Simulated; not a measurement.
**The first electron to leave P⁺**

P⁺ stands in [Ne] 3s2 3p2. From which sub-shell is an electron easiest to take? Each removal is a run of its own. The parent's configuration is the lowest that an earlier search found at this level.

Method: scalar-relativistic Kohn-Sham, BLYP, spin-polarised, spherical densities, finite nucleus; open shells are filled with parallel spins first. Code: a radial shooting solver on a logarithmic mesh, Libxc functionals.

1 further run of the same task is left out (set aside as unsound or not needed).

## 1. The atom as given

| Property | Result |
| --- | --- |
| element | phosphorus (Z = 15) |
| charge | +1 |
| electrons | 14 |
| configuration | [Ne] 3s2 3p2 |
| nuclear rms radius | 3.1889 fm |

The outer shells:

P⁺
```
[Ne] core
3s [↑↓]
3p [↑ ][↑ ][  ]
```

In the logs a row gives level, spin channel, occupation and eigenvalue; Etot, Ekin, Encl (electron-nucleus), Eh (Hartree) and Exc are energies, all in hartree; err is the last residual, it the number of iterations.

## 2. The parent, P⁺

From an earlier run at this level the parent has E = -341.758035 hartree and these outer levels (eV):

```csv
level,occupation,energy (eV)
2s up,1,-184.32
2s down,1,-184.07
2p up,3,-135.09
2p down,3,-134.76
3s up,1,-23.865
3s down,1,-21.920
3p up,2,-14.732
3p down,0,-12.938
```

## 3. Remove 3p: [Ne] 3s2 3p1

The run's settings:

```text
Z 15
configuration [Ne] 3s2 3p1
relativity scalar-relativistic
functional b88,lyp
spin polarised
nucleus finite rms 3.1889 fm
c 137.035999084
```

Standard output:

```text
1s      1   1.0000         -77.53211392
2s      1   1.0000          -7.25266791
2p      1   3.0000          -5.44468132
3s      1   1.0000          -1.26376812
3p      1   1.0000          -0.90713433
1s      2   1.0000         -77.52663131
2s      2   1.0000          -7.24717157
2p      2   3.0000          -5.43714300
3s      2   1.0000          -1.21694173
3p      2   0.0000          -0.86253719
Etot -341.0367545139152
Ekin 342.16476616424984
Encl -802.5274115655125
Eh 141.9159734639686
Exc -22.5900825766212
err 1.9524345322185585e-09
it 28
```

E − E(parent) = 19.627 eV.

## 4. Remove 3s: [Ne] 3s1 3p2

Input: that of step 3 with these lines changed.

```diff
@@ -1,3 +1,3 @@
 Z 15
-configuration [Ne] 3s2 3p1
+configuration [Ne] 3s1 3p2
 relativity scalar-relativistic
```

Standard output:

```text
1s      1   1.0000         -77.56898403
2s      1   1.0000          -7.29196224
2p      1   3.0000          -5.48422053
3s      1   1.0000          -1.31320956
3p      1   2.0000          -0.95026059
1s      2   1.0000         -77.54979410
2s      2   1.0000          -7.27135044
2p      2   3.0000          -5.45932354
3s      2   0.0000          -1.15922154
3p      2   0.0000          -0.80099163
Etot -340.76863556525075
Ekin 341.9220382179247
Encl -801.5840120906455
Eh 141.54155913206813
Exc -22.648220824598056
err 1.5067159743863487e-09
it 25
```

E − E(parent) = 26.923 eV.

## 5. Remove 2p: [He] 2s2 2p5 3s2 3p2

Input: that of step 4 with these lines changed.

```diff
@@ -1,3 +1,3 @@
 Z 15
-configuration [Ne] 3s1 3p2
+configuration [He] 2s2 2p5 3s2 3p2
 relativity scalar-relativistic
```

Standard output:

```text
1s      1   1.0000         -78.79333916
2s      1   1.0000          -8.08461816
2p      1   3.0000          -6.33961844
3s      1   1.0000          -1.42516852
3p      1   2.0000          -1.04244669
1s      2   1.0000         -78.71207096
2s      2   1.0000          -7.94481644
2p      2   2.0000          -6.17957008
3s      2   1.0000          -1.32676924
3p      2   0.0000          -0.95057465
Etot -336.20252337404344
Ekin 337.35811276710666
Encl -784.4800922458743
Eh 132.66367609717378
Exc -21.744219992449565
err 2.7542824591918705e-09
it 26
```

E − E(parent) = 151.17 eV.

## 6. Remove 2s: [He] 2s1 2p6 3s2 3p2

The run's settings:

```text
Z 15
configuration [He] 2s1 2p6 3s2 3p2
relativity scalar-relativistic
functional b88,lyp
spin polarised
nucleus finite rms 3.1889 fm
c 137.035999084
```

Standard output:

```text
1s      1   1.0000         -78.66034760
2s      1   1.0000          -8.04747779
2p      1   3.0000          -6.27093854
3s      1   1.0000          -1.42349587
3p      1   2.0000          -1.03877195
1s      2   1.0000         -78.57201881
2s      2   0.0000          -7.89275656
2p      2   3.0000          -6.12553435
3s      2   1.0000          -1.32551912
3p      2   0.0000          -0.94978551
Etot -334.4363372164296
Ekin 335.5492083413858
Encl -781.6102529257005
Eh 133.35195102462325
Exc -21.727243656738167
err 2.841297189646421e-09
it 27
```

E − E(parent) = 199.23 eV.

## 7. Results

| case | final configuration | Δ-SCF (eV) | −ε of the level emptied (eV) |
| --- | --- | --- | --- |
| remove 3p | [Ne] 3s2 3p1 | 19.627 | 14.732 |
| remove 3s | [Ne] 3s1 3p2 | 26.923 | 21.920 |
| remove 2p | [He] 2s2 2p5 3s2 3p2 | 151.17 | 134.76 |
| remove 2s | [He] 2s1 2p6 3s2 3p2 | 199.23 | 184.07 |

**Reading.** Removal from 3p costs least (19.627 eV), ahead of 3s (26.923 eV). 3p is also the highest occupied level of the parent. NIST lists 19.769 eV (semi-empirical), between the same two configurations. Open shells are spherical and high-spin; term and fine-structure splittings are not resolved.

Run times: 5 timed runs behind this took 0.13 to 0.16 s of wall time each (median 0.15 s), on one thread (processor not recorded).
